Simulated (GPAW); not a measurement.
Input of a GPAW 26.7.0 run:

The input run.py:

```python
from ase import Atoms
from ase.filters import FrechetCellFilter
from ase.io import write
from ase.optimize import BFGS
from ase.units import GPa
from gpaw import GPAW, PW, setup_paths

setup_paths.insert(0, '.')

atoms = Atoms(['Ta', 'Co'],
              cell=[[3.068399, 0.0, 0.0],
                    [0.0, 3.068399, 0.0],
                    [0.0, 0.0, 3.068399]],
              scaled_positions=[[0.0, 0.0, 0.0],
                                [0.5, 0.5, 0.5]],
              pbc=True)
atoms.set_initial_magnetic_moments([0.0, 2.0])

calc = GPAW(mode=PW(600),
            xc='PBEsol',
            kpts={'size': (9, 9, 9), 'gamma': True},
            occupations={'name': 'fermi-dirac', 'width': 0.05},
            nbands=23,
            convergence={'density': 1e-05, 'forces': 0.0001},
            maxiter=150,
            txt='gpaw.txt')
atoms.calc = calc
opt = BFGS(FrechetCellFilter(atoms, scalar_pressure=5 * GPa), trajectory='relax.traj', logfile='-')
done = opt.run(fmax=0.02, steps=60)
calc.write('gs.gpw')
write('result.traj', atoms)
print('Converged:', done)
print('Cell:', atoms.cell.cellpar().round(4))
print('Volume:', round(atoms.get_volume(), 4))
print(atoms.get_scaled_positions().round(5))
```

Potentials or basis: PAW data sets generated in the run's folder for this functional, pw.

Launch:

```console
$ gpaw-setup -f PBEsol Co Ta
$ OMP_NUM_THREADS=1 python run.py
```

Q: What does it give for the band gap on the k mesh?

A: None (metal or under the smearing width).

Q: Predict the site moments.

A: Ta +0.18; Co +1.06 μB.

Final structure:
```
Ta Co
1.0
     3.01361    0.00000    0.00000
     0.00000    3.01361    0.00000
     0.00000    0.00000    3.01361
Ta Co
1 1
Direct
  0.00000 0.00000 0.00000
  0.50000 0.50000 0.50000
```

Caveat: each step starts from the last one's moments, so a moment once lost doesn't come back; the real-space grid changes only in steps as the cell moves. Spin-orbit coupling is left out, which matters for the levels of Ta.

Timing: the PBEsol cell relaxation behind this (2 atoms in its input) took 3.1 min of wall time on one thread of Arm Neoverse V1. The host was shared with other jobs, which can slow a run.
